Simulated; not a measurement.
**MoS2: a relaxation**

This session takes MoS2 and sets out to find the bulk's equilibrium cell, then relax bulk Ti.

Program: an electronic-structure code. Level of theory: DFT LDA, scalar-relativistic, plane waves, PAW. These are calculated values, not measurements.

4 further runs of the same task are left out: 2 that didn't finish, 2 set aside as unsound or not needed. Runs told in other sessions of the task aren't counted.

**Measured values to compare with.**

“Pressure coefficients for direct optical transitions in MoS2, MoSe2, WS2, and WSe2 crystals and semiconductor to metal transitions”, 2016, pmc:4877596 quotes, for a bulk crystal of MoS2: lattice constant c 12.32 Å.

How close the calculation comes is told below.

## Step 1: The system as given

It takes space group P6_3/mmc (No. 194, hexagonal). The conventional cell has a = 3.192 Å, b = 3.192 Å, c = 13.378 Å, α = 90.00°, β = 90.00°, γ = 120.00°. Around Mo (site symmetry -6m2) lie 6 S at 2.42 Å. Around S (site symmetry 3m) lie 3 Mo at 2.42 Å.

As a file:

```
Mo S
1.0
     3.19224    0.00000    0.00000
    -1.59612    2.76456    0.00000
     0.00000    0.00000   13.37829
Mo S
2 4
Cartesian
  1.5961 0.9215 3.3446
  0.0000 1.8430 10.0337
  1.5961 0.9215 8.4696
  0.0000 1.8430 4.9087
  1.5961 0.9215 11.5979
  0.0000 1.8430 1.7804
```

The structure comes from the Materials Project (structure only).

## Step 2: A first look at the start

File input.yaml:

```yaml
crystal:
  lattice:
    - [3.19223791, 0.0, 0.0]
    - [-1.59611896, 2.76455913, 0.0]
    - [0.0, 0.0, 13.378294]
  atoms:
    - { symbol: Mo, position: [0.66666667, 0.33333333, 0.25] }
    - { symbol: Mo, position: [0.33333333, 0.66666667, 0.75] }
    - { symbol: S, position: [0.66666667, 0.33333333, 0.633082] }
    - { symbol: S, position: [0.33333333, 0.66666667, 0.366918] }
    - { symbol: S, position: [0.66666667, 0.33333333, 0.866918] }
    - { symbol: S, position: [0.33333333, 0.66666667, 0.133082] }
basis:
  ecutwfc: 420
kpoints:
  mp_grid: { grid: [6, 6, 2] }
hamiltonian:
  xc: lda
scf:
  occupations: { method: gaussian, width: 0.1 }
output:
  forces: true
  stress: true
  eigenvalues: true
```

Launch:

```console
$ dft run input.yaml --threads 8 --pin off --max-ram 28672MiB --backend cpu --events-out ev --progress --plain --runs-dir out
```

Standard output (excerpt; [...] marks lines left out):

```text
[...]
SCF converged after 7 iterations
Free energy (F): -13169.548863 eV
[...]
E sigma→0 (E₀):  -13169.548863 eV
Fermi energy:    9.515241 eV
[...]
--- Forces (eV/Å), atoms counted from 1 ---
  atom   1  Mo     0.00000000    -0.00000000     0.00000000
  atom   2  Mo     0.00000000     0.00000000    -0.00000000
  atom   3  S      0.00000000     0.00000000     0.58581380
  atom   4  S     -0.00000000    -0.00000000    -0.58581380
  atom   5  S      0.00000000     0.00000000    -0.58581380
  atom   6  S     -0.00000000    -0.00000000     0.58581380
[...]
--- Stress (GPa, compression-positive) ---
       -7.556144      -0.000000       0.000000
       -0.000000      -7.556144       0.000000
        0.000000       0.000000      -6.544575
  P = ⅓ Tr σ = -7.2190 GPa (-72.190 kbar)
--- Band table (eV; the first three rows and the last of 14) ---
[...]
```

Wall time 0.37 s (8 threads of Intel Xeon 6975P-C (Granite Rapids), shared host); peak memory 0.53 GiB.

From the probe: pressure -7.2 GPa, largest force 0.59 eV/Å, gap on this mesh 1.18 eV. The gap decides the next run's mesh: 12×12×2 points and a smearing of 0.02 eV.

## Step 3: Relaxing cell and atoms

Edit input.yaml of step 2 so:

```diff
@@ -15,3 +15,3 @@
 kpoints:
-  mp_grid: { grid: [6, 6, 2] }
+  mp_grid: { grid: [12, 12, 2] }
 hamiltonian:
@@ -19,3 +19,3 @@
 scf:
-  occupations: { method: gaussian, width: 0.1 }
+  occupations: { method: gaussian, width: 0.02 }
 output:
@@ -24 +24,10 @@
   eigenvalues: true
+  write_density: true
+  write_potential: true
+  elf: true
+  volumetric_format: npy
+relax:
+  adjacent_minimum: "off"
+  f_tol: 0.005
+  max_steps: 80
+  cell: { stress_tol: 0.05 }
```

Launch:

```console
$ dft run input.yaml --threads 8 --pin off --max-ram 28672MiB --backend cpu --events-out ev --progress --plain --runs-dir out
```

Standard output:

```text
Warning: RAYON_NUM_THREADS=8 ignored (pool sized by the plan → 8); use --threads N
Engine: dft, x86_64-unknown-linux-gnu
Pseudopotentials: kind: paw
Pseudopotential: Mo, paw, valence charge 14, recommended cutoff 420 eV (normal), Mo.paw
Pseudopotential: S, paw, valence charge 6, recommended cutoff 420 eV (normal), S.paw
Functional definition: SPW92
  exchange = slater_x
  correlation = pw_c
Crystal: 6 atoms, lattice volume = 118.065 Å³
Basis set: ecut = 420 eV, 2325 PW (Γ)
Bands: 32, of which v1, the nominal top of the filled ones, is band 26 counted from 1 (25 counted from 0)
Symmetry: 24 space group operations
Space group: P63/mmc (ITA 194), of the structure as read, at distance tolerance 4.9e-5 Å
k-points: 38 of 288
Non-local potential: Mo, projectors of the file, l = 0: 3, l = 1: 2, l = 2: 2, l = 3: 1
Non-local potential: S, projectors of the file, l = 0: 2, l = 1: 2, l = 2: 2
PAW form: soft (Blöchl's): semilocal exchange-correlation on the pseudo side does not see the compensation charge
PAW frozen core: Mo, regenerated for the run's functional, and the local potential with it (the file was generated under x = pbe(κ = 0.804, μ = 0.2195149727645171), c = pbe(β = 0.06672455060314922))
PAW frozen core: S, regenerated for the run's functional, and the local potential with it (the file was generated under x = pbe(κ = 0.804, μ = 0.2195149727645171), c = pbe(β = 0.06672455060314922))
PAW one-centre angular grid: Mo, 590 points (default); XC on 64 Gauss nodes
PAW one-centre angular grid: S, 110 points (default); XC on 64 Gauss nodes
Initial density: superposition of atomic densities (neutral atoms: chi_scale 0, normalization atom), corrected by the library's trained network
Initial wavefunctions: pseudopotential atomic-orbital guess
Functional: x = slater, c = lda
SCF iter   1: F=—  HF=-13169.553791 eV  |F-HF|=—  |Δ(HF+E_count)|=         —  Δρ=7.77e-3  dr2=6.77e-2  ethr=1.77e-3  ⟨swp⟩=6.9  Hψ=5323  notcnv=0
preconditioner: auto → Resta (q_TF=auto, 2.380 Å⁻¹)  ε∞=8.4  [insulator: Δε(μ)=1.139 eV  Ē_g=7.559 eV  σ=0.020 eV  W_gap=1.00  n_scr=28 (ndim 8)  ℏωp=20.5 eV  f_vac=0.086  D(μ)=0.00/eV (n_scr^D=0)  ε∞_Penn≈8.4]
SCF iter   2: F=—  HF=-13169.550791 eV  |F-HF|=—  |Δ(HF+E_count)|=   3.00e-3  Δρ=4.21e-3  dr2=9.19e-3  ethr=1.30e-4  ⟨swp⟩=2.6  Hψ=2084  notcnv=0  defer=61
SCF iter   3: F=—  HF=-13169.550670 eV  |F-HF|=—  |Δ(HF+E_count)|=   1.21e-4  Δρ=2.21e-3  dr2=2.93e-3  ethr=1.77e-5  ⟨swp⟩=2.1  Hψ=1763  notcnv=0  defer=61
SCF iter   4: F=—  HF=-13169.550780 eV  |F-HF|=—  |Δ(HF+E_count)|=   1.10e-4  Δρ=2.03e-4  dr2=1.44e-4  ethr=5.64e-6  ⟨swp⟩=2.1  Hψ=1499  notcnv=0  defer=61
SCF iter   5: F=—  HF=-13169.550778 eV  |F-HF|=—  |Δ(HF+E_count)|=   2.82e-6  Δρ=5.93e-5  dr2=5.50e-6  ethr=2.77e-7  ⟨swp⟩=2.0  Hψ=1690  notcnv=0  defer=61
SCF iter   6: F=—  HF=-13169.550781 eV  |F-HF|=—  |Δ(HF+E_count)|=   3.81e-6  Δρ=1.73e-5  dr2=1.21e-6  ethr=1.06e-8  ⟨swp⟩=2.0  Hψ=1736  notcnv=0  defer=61
SCF iter   7: F=-13169.550781 eV  HF=-13169.550781 eV  |F-HF|=1.01e-9  |Δ(HF+E_count)|=   1.52e-7  Δρ=4.64e-6  dr2=3.11e-8  ethr=1.92e-10  ⟨swp⟩=11.7  Hψ=9076  notcnv=0
SCF 1 converged in 7 iterations: F = -13169.550781 eV  dr2 = 3.11e-8
relax step   1: F+E_penalty+E_count = -13169.55078148 eV  Δ(F+E_penalty+E_count) = +0.000e0 eV  max|allowed force component| = 5.904e-1 eV/Å  Δτ_max = 0.0000 Å  P = -7.224 GPa  Ω = 118.065 Å³  (7 SCF iters, dr2 threshold 1.00e-7 eV, accepted)
Crystal: 6 atoms, lattice volume = 102.677 Å³
Basis set: ecut = 420 eV, 1987 PW (Γ)
Initial density: handed on by an earlier stage of this run
Initial wavefunctions: those handed on with the density
iter 1 solved again at ethr=8.26e-4 eV; its pass at ethr=3.10e-3 eV (dr2=4.30e-1 eV) is discarded
SCF iter   1: F=—  HF=-13169.695394 eV  |F-HF|=—  |Δ(HF+E_count)|=         —  Δρ=1.13e-2  dr2=4.28e-1  ethr=8.26e-4  ⟨swp⟩=1.0  Hψ=7555  notcnv=0
preconditioner: auto → none  [insulator: Δε(μ)=1.153 eV  Ē_g=8.059 eV  σ=0.020 eV  W_gap=1.00  n_scr=14 (ndim 8)  ℏωp=22.0 eV  f_vac=0.010  D(μ)=0.00/eV (n_scr^D=0)  ε∞_Penn≈8.4]
SCF iter   2: F=—  HF=-13169.820960 eV  |F-HF|=—  |Δ(HF+E_count)|=   1.26e-1  Δρ=2.02e-2  dr2=1.56e0  ethr=8.22e-4  ⟨swp⟩=3.5  Hψ=2344  notcnv=0  recentre
SCF iter   3: F=—  HF=-13169.617954 eV  |F-HF|=—  |Δ(HF+E_count)|=   2.03e-1  Δρ=6.07e-3  dr2=9.17e-2  ethr=8.22e-4  ⟨swp⟩=3.0  Hψ=2242  notcnv=0  defer=58
SCF iter   4: F=—  HF=-13169.601204 eV  |F-HF|=—  |Δ(HF+E_count)|=   1.68e-2  Δρ=2.24e-3  dr2=2.29e-3  ethr=1.76e-4  ⟨swp⟩=2.4  Hψ=1809  notcnv=0  defer=58
SCF iter   5: F=—  HF=-13169.600758 eV  |F-HF|=—  |Δ(HF+E_count)|=   4.46e-4  Δρ=3.08e-4  dr2=1.15e-4  ethr=4.41e-6  ⟨swp⟩=2.9  Hψ=2274  notcnv=0  defer=58
SCF iter   6: F=—  HF=-13169.600732 eV  |F-HF|=—  |Δ(HF+E_count)|=   2.61e-5  Δρ=6.58e-5  dr2=1.34e-6  ethr=2.22e-7  ⟨swp⟩=2.1  Hψ=1890  notcnv=0  defer=57
SCF iter   7: F=-13169.600732 eV  HF=-13169.600732 eV  |F-HF|=4.52e-8  |Δ(HF+E_count)|=   5.95e-8  Δρ=1.10e-5  dr2=8.20e-8  ethr=1.15e-9  ⟨swp⟩=15.2  Hψ=9908  notcnv=0
SCF 2 converged in 7 iterations: F = -13169.600732 eV  dr2 = 8.20e-8
relax step   2: F+E_penalty+E_count = -13169.60073161 eV  Δ(F+E_penalty+E_count) = -4.995e-2 eV  max|allowed force component| = 1.109e-1 eV/Å  Δτ_max = 0.0942 Å  P = +4.293 GPa  Ω = 102.677 Å³  energy of the carried Pulay correction = +1.196e-3 eV  (7 SCF iters, dr2 threshold 6.00e-7 eV, accepted)
Crystal: 6 atoms, lattice volume = 106.717 Å³
Basis set: ecut = 420 eV, 2059 PW (Γ)
iter 1 solved again at ethr=1.99e-4 eV; its pass at ethr=3.10e-3 eV (dr2=1.03e-1 eV) is discarded
SCF iter   1: F=—  HF=-13169.770171 eV  |F-HF|=—  |Δ(HF+E_count)|=         —  Δρ=4.79e-3  dr2=1.10e-1  ethr=1.99e-4  ⟨swp⟩=1.6  Hψ=6596  notcnv=0
preconditioner: auto → Resta (q_TF=auto, 2.420 Å⁻¹)  ε∞=8.4  [insulator: Δε(μ)=1.023 eV  Ē_g=7.921 eV  σ=0.020 eV  W_gap=1.00  n_scr=26 (ndim 8)  ℏωp=21.6 eV  f_vac=0.019  D(μ)=0.00/eV (n_scr^D=0)  ε∞_Penn≈8.4]
SCF iter   2: F=—  HF=-13169.755232 eV  |F-HF|=—  |Δ(HF+E_count)|=   1.49e-2  Δρ=2.71e-3  dr2=1.26e-2  ethr=1.99e-4  ⟨swp⟩=2.2  Hψ=1777  notcnv=0
SCF iter   3: F=—  HF=-13169.752196 eV  |F-HF|=—  |Δ(HF+E_count)|=   3.04e-3  Δρ=1.12e-3  dr2=5.93e-3  ethr=2.42e-5  ⟨swp⟩=2.0  Hψ=1955  notcnv=0
SCF iter   4: F=—  HF=-13169.750973 eV  |F-HF|=—  |Δ(HF+E_count)|=   1.22e-3  Δρ=3.75e-4  dr2=1.99e-4  ethr=1.14e-5  ⟨swp⟩=2.0  Hψ=1700  notcnv=0
SCF iter   5: F=—  HF=-13169.750927 eV  |F-HF|=—  |Δ(HF+E_count)|=   4.55e-5  Δρ=7.39e-5  dr2=7.40e-6  ethr=3.83e-7  ⟨swp⟩=2.0  Hψ=1876  notcnv=0
SCF iter   6: F=-13169.750928 eV  HF=-13169.750928 eV  |F-HF|=6.20e-8  |Δ(HF+E_count)|=   1.20e-6  Δρ=1.68e-5  dr2=5.08e-7  ethr=1.15e-9  ⟨swp⟩=9.4  Hψ=9792  notcnv=0
the search or the solves at the SCF's close seem to have found levels that the self-consistency loop had missed (the run counts 1). By its estimate they hold under 1e-12 electrons; where the run keeps them, the occupations were computed again with them
SCF 3 converged in 6 iterations: F = -13169.750928 eV  dr2 = 5.08e-7
relax step   3: F+E_penalty+E_count = -13169.75092822 eV  Δ(F+E_penalty+E_count) = -1.502e-1 eV  max|allowed force component| = 5.740e-2 eV/Å  Δτ_max = 0.0113 Å  P = -0.700 GPa  Ω = 106.717 Å³  energy of the carried Pulay correction = +8.664e-4 eV  (6 SCF iters, dr2 threshold 6.00e-7 eV, accepted)
[... 12 lines left out ...]
relax step   4: F+E_penalty+E_count = -13169.77944076 eV  Δ(F+E_penalty+E_count) = -2.851e-2 eV  max|allowed force component| = 6.544e-2 eV/Å  Δτ_max = 0.0696 Å  P = +0.301 GPa  Ω = 102.062 Å³  energy of the carried Pulay correction = +1.248e-3 eV  (6 SCF iters, dr2 threshold 6.00e-7 eV, accepted)
[... 12 lines left out ...]
relax step   5: F+E_penalty+E_count = -13169.77987619 eV  Δ(F+E_penalty+E_count) = -4.354e-4 eV  max|allowed force component| = 7.377e-3 eV/Å  Δτ_max = 0.0043 Å  P = +0.044 GPa  Ω = 101.969 Å³  energy of the carried Pulay correction = +1.255e-3 eV  (6 SCF iters, dr2 threshold 6.00e-7 eV, accepted)
[... 13 lines left out ...]
relax step   6: F+E_penalty+E_count = -13169.77988111 eV  Δ(F+E_penalty+E_count) = -4.929e-6 eV  max|allowed force component| = 5.313e-5 eV/Å  Δτ_max = 0.0003 Å  P = +0.001 GPa  Ω = 101.976 Å³  energy of the carried Pulay correction = +1.255e-3 eV  (6 SCF iters, accepted)
Initial wavefunctions: pseudopotential atomic-orbital guess (no wavefunctions were taken with the density)
iter 1 solved again at ethr=1.66e-7 eV; its pass at ethr=3.10e-3 eV (dr2=8.65e-5 eV) is discarded
SCF iter   1: F=—  HF=-13169.778893 eV  |F-HF|=—  |Δ(HF+E_count)|=         —  Δρ=1.04e-4  dr2=1.10e-6  ethr=1.66e-7  ⟨swp⟩=3.3  Hψ=9013  notcnv=0
preconditioner: auto → Resta (q_TF=auto, 2.439 Å⁻¹)  ε∞=8.7  [insulator: Δε(μ)=0.730 eV  Ē_g=7.931 eV  σ=0.020 eV  W_gap=1.00  n_scr=26 (ndim 8)  ℏωp=22.1 eV  f_vac=0.006  D(μ)=0.00/eV (n_scr^D=0)  ε∞_Penn≈8.7]
SCF iter   2: F=—  HF=-13169.778891 eV  |F-HF|=—  |Δ(HF+E_count)|=   2.28e-6  Δρ=5.44e-5  dr2=2.92e-7  ethr=2.11e-9  ⟨swp⟩=2.0  Hψ=1666  notcnv=0
SCF iter   3: F=—  HF=-13169.778891 eV  |F-HF|=—  |Δ(HF+E_count)|=   3.51e-7  Δρ=1.36e-6  dr2=5.18e-10  ethr=5.61e-10  ⟨swp⟩=1.8  Hψ=1488  notcnv=0
iter 4 did not close the SCF: its close was put off for the readings that it lacked (scf_convergence_deferred on its scf_iter line)
SCF iter   4: F=-13169.778891 eV  HF=-13169.778891 eV  |F-HF|=1.46e-11  |Δ(HF+E_count)|=  6.84e-10  Δρ=3.70e-7  dr2=4.74e-11  ethr=1.00e-12  ⟨swp⟩=2.1  Hψ=2105  notcnv=0
iter 5 did not close the SCF: its close was put off for the readings that it lacked (scf_convergence_deferred on its scf_iter line)
SCF iter   5: F=-13169.778891 eV  HF=-13169.778891 eV  |F-HF|=0.00e0  |Δ(HF+E_count)|=  1.09e-11  Δρ=5.83e-8  dr2=2.90e-12  ethr=1.00e-12  ⟨swp⟩=1.0  Hψ=1216  notcnv=0
iter 6 did not close the SCF: its close was put off for the readings that it lacked (scf_convergence_deferred on its scf_iter line)
SCF iter   6: F=-13169.778891 eV  HF=-13169.778891 eV  |F-HF|=3.64e-12  |Δ(HF+E_count)|=    0.00e0  Δρ=1.42e-8  dr2=5.45e-13  ethr=1.00e-12  ⟨swp⟩=1.0  Hψ=1216  notcnv=0
iter 7 did not close the SCF: its close was put off for the readings that it lacked (scf_convergence_deferred on its scf_iter line)
SCF iter   7: F=-13169.778891 eV  HF=-13169.778891 eV  |F-HF|=3.64e-12  |Δ(HF+E_count)|=  3.64e-12  Δρ=6.29e-9  dr2=5.26e-14  ethr=1.00e-12  ⟨swp⟩=1.0  Hψ=1216  notcnv=0
SCF iter   8: F=-13169.778891 eV  HF=-13169.778891 eV  |F-HF|=3.64e-12  |Δ(HF+E_count)|=  3.64e-12  Δρ=1.49e-9  dr2=8.51e-15  ethr=1.00e-12  ⟨swp⟩=3.0  Hψ=4074  notcnv=0
SCF 7 converged in 8 iterations: F = -13169.778891 eV  dr2 = 8.51e-15
relax step   7: F+E_penalty+E_count = -13169.77889117 eV  Δ(F+E_penalty+E_count) = +9.899e-4 eV  max|allowed force component| = 1.793e-4 eV/Å  Δτ_max = 0.0000 Å  P = -0.001 GPa  Ω = 101.976 Å³  stress off target by 1.30e-3 GPa  SCF on the basis re-selected at this cell (its energy is not comparable with the rows above)  (8 SCF iters)
basis re-selected at this cell: Δ(F+E_penalty+E_count) = +9.899e-4 eV, ΔP = -0.001 GPa vs the last step (what re-selecting the basis moved, of the pressure what is left beyond the Pulay correction that the steps carried, after the strain that the cell walked since its last selection, with what the two solves' SCF thresholds leave and, on support functions, any second-order correction that the steps lacked; it is no measure of the basis error at this ecutwfc). The dense FFT grid was sized anew with the basis: this SCF ran on 24×24×81 points, the steps before it on 24×24×90, so part of this shift can come from that change (see relax.cell in the input reference). This SCF's stress stands 1.30e-3 GPa from its target on what of the cell is left free (relax.cell.stress_tol is 5.00e-2 GPa) and its largest allowed force component is 1.79e-4 eV/Å (relax.f_tol is 5.00e-3 eV/Å): within both
SCF converged after 8 iterations
Free energy (F): -13169.778891 eV
Harris-Foulkes:  -13169.778891 eV  (|F-HF|=3.64e-12)
Internal energy: -13169.778891 eV  (E = F + TS)
E sigma→0 (E₀):  -13169.778891 eV
Fermi energy:    11.906335 eV
--- Per-component energies (eV) ---
  E_band       = -284.048970
  E_kinetic    = 1319.585012
  E_local      = -3801.239923  (includes V_loc(G=0)·N_el)
  E_nonlocal   = 412.826883
  E_hartree    = 1457.393588
  E_xc         = -753.985005
  E_vxc        = -813.602957  (∫ρ·V_xc dr)
  E_paw        = -8453.777058  (= ΣΔE_a)
  E_vpaw       = -316.405211  (= ΣTr[D̂ρ^β])
  E_aug_tail   = 0.000047  (compensation charges beyond the density's cutoff)
  E_ewald      = -3352.140857
  E_core_change = 1.558423  (= ΣΔE_core)
  E_smearing   = -0.000000  (= −TS)
  E_closure    = -0.000000  (closes the sum)
  Σ components = -13169.778891   (vs F -13169.778891, Δ=0.00e0)
--- Forces (eV/Å), atoms counted from 1 ---
  atom   1  Mo     0.00000000     0.00000000    -0.00000000
  atom   2  Mo    -0.00000000    -0.00000000     0.00000000
  atom   3  S      0.00000000    -0.00000000    -0.00017932
  atom   4  S     -0.00000000     0.00000000     0.00017932
  atom   5  S     -0.00000000    -0.00000000     0.00017932
  atom   6  S     -0.00000000     0.00000000    -0.00017932
  max |Σ_I F_I| component: 9.25e-18 eV/Å
--- Stress (GPa, compression-positive) ---
       -0.000358       0.000000      -0.000000
        0.000000      -0.000358      -0.000000
       -0.000000      -0.000000      -0.001300
  P = ⅓ Tr σ = -0.0007 GPa (-0.007 kbar)
--- Band table (eV; the first three rows and the last of 38) ---
  k-point 0: bands = ["-49.8550", "-49.8550", "-24.1113", "-24.1111", "-23.8214", "-23.8214", "-23.8214", "-23.8214", "-3.7005", "-3.3623", "-2.4307", "-1.8668", "4.2875", "5.5002", "7.7166", "8.1172", "8.1172", "8.1320", "8.1320", "9.2744", "9.2744", "9.3306", "9.3306", "10.1395", "10.3959", "11.5420", "13.6759", "13.6759", "13.7071", "13.7071", "13.8612", "13.8612"]
  k-point 1: bands = ["-49.8550", "-49.8550", "-24.1112", "-24.1112", "-23.8214", "-23.8214", "-23.8214", "-23.8214", "-3.5614", "-3.5614", "-2.1234", "-2.1234", "4.7912", "4.7912", "8.1245", "8.1245", "8.1245", "8.1245", "8.7515", "8.7515", "9.3024", "9.3024", "9.3024", "9.3024", "11.2521", "11.2521", "13.6802", "13.6802", "13.6802", "13.6802", "13.9809", "13.9809"]
  k-point 2: bands = ["-49.8517", "-49.8517", "-24.1049", "-24.1048", "-23.8533", "-23.8533", "-23.8286", "-23.8286", "-3.5870", "-3.2504", "-2.3764", "-1.8293", "4.4151", "5.6240", "7.5129", "7.8710", "7.8955", "8.2318", "8.2532", "8.8652", "9.0947", "9.1569", "9.4042", "10.1625", "10.5444", "11.3177", "13.5491", "13.5853", "13.6814", "13.7184", "13.7750", "13.8454"]
  k-point 37: bands = ["-49.7995", "-49.7995", "-24.1695", "-24.1695", "-24.1162", "-24.1162", "-24.0038", "-24.0038", "-1.1387", "-1.1387", "-1.1312", "-1.1312", "5.0681", "5.0681", "5.9139", "5.9139", "6.5126", "6.5126", "6.9151", "6.9151", "8.0069", "8.0069", "8.5473", "8.5473", "10.7305", "10.7305", "12.6191", "12.6191", "13.6999", "13.6999", "14.4884", "14.4884"]
--- Relaxed structure (6 steps of the walk, 6 accepted, 1 SCFs on fresh bases) ---
  F+E_penalty+E_count = -13169.77889117 eV   max|allowed force component| = 1.793e-4 eV/Å   (the final SCF, on the basis selected at the relaxed cell)
  cell:  # Å, volume = 101.9759 Å³
    - [3.1221952299631135, 2.823411697813307e-9, 4.438499044356027e-34]
    - [-1.5610976174267028, 2.7039003833109483, -4.118565090474245e-34]
    - [1.509982035425082e-33, -3.939083570674126e-34, 12.079441469929577]
  atoms:
    - { symbol: Mo, position: [0.6666666666666667, 0.33333333333333326, 0.24999999999999997] }
    - { symbol: Mo, position: [0.3333333333333333, 0.6666666666666665, 0.7499999999999999] }
    - { symbol: S, position: [0.6666666666666667, 0.33333333333333326, 0.621337073504846] }
    - { symbol: S, position: [0.3333333333333333, 0.6666666666666665, 0.3786629264951539] }
    - { symbol: S, position: [0.6666666666666667, 0.33333333333333326, 0.8786629264951538] }
    - { symbol: S, position: [0.3333333333333333, 0.6666666666666665, 0.12133707350484602] }
```

It took 4.8 s on 8 threads of Intel Xeon 6975P-C (Granite Rapids), shared host; peak memory 0.65 GiB.

Step by step:

```
step  E - E(step 1) (eV/cell)  largest force component (eV/Å)  pressure (GPa)  volume (Å³)
   1                   0.0000                          0.5904           -7.22       118.07
   2                  -0.0500                          0.1109            4.29       102.68
   3                  -0.2001                          0.0574           -0.70       106.72
   4                  -0.2287                          0.0654            0.30       102.06
   5                  -0.2291                          0.0074            0.04       101.97
   6                  -0.2291                          0.0001            0.00       101.98
   7                  -0.2281                          0.0002            0.00       101.98
```

Step 1 is the start. Step 7 repeats the geometry before it on a plane-wave basis chosen anew for that cell, so its energy need not be comparable with the rows above.

|  | before | after | change |
| --- | --- | --- | --- |
| a (Å) | 3.192 | 3.122 | -2.2 % |
| b (Å) | 3.192 | 3.122 | -2.2 % |
| c (Å) | 13.378 | 12.079 | -9.7 % |
| volume (Å³/atom) | 19.68 | 17.00 | -13.6 % |
| shortest distance (Å) | 2.417 | 2.380 | -1.5 % |
| space group (0.01 Å) | P6_3/mmc | P6_3/mmc | same |

The run keeps the 24 symmetry operations of the start, so it could not have lowered the symmetry.

Density in a lattice plane of the grid's cell (edges 3.12 and 12.08 Å, at 0.333 of the third edge), which holds Mo and S.

Ten even steps from ' ' (0.05 e/Å³) to '@' (6.51 e/Å³):
```
        ..  
      ......
      ......
            
  ..        
            
      ......
      ......
        ..  
            
            
            
            
      ::++::
      ##@@##
      ::++::
            
            
            
            
```
Columns run along the first of these edges and rows up along the second, over one cell in 6 and 20 even steps from the bottom left corner. Atoms in the plane (fractional): Mo at (0.67, 0.25), S at (0.67, 0.62), S at (0.67, 0.88).

ELF in the same plane.

Ten even steps from '0' (0.03) to '9' (0.95):
```
404999
717827
616727
212666
242111
212666
616727
717837
404999
000131
464000
787212
676212
242575
222737
242575
676212
787212
464000
000131
```
Columns run along the first of these edges and rows up along the second, over one cell in 6 and 20 even steps from the bottom left corner. Atoms in the plane (fractional): Mo at (0.67, 0.25), S at (0.67, 0.62), S at (0.67, 0.88).

Both are smooth fields of the valence electrons: close to the nuclei they are not physical.

Maxima of ELF outside the ion cores: 0.95 beside S, off the lines to its neighbours, 0.9 Å from S; 0.86 on the S–Mo line, 0.8 Å from S.

(Continued in part 2 of 3.)
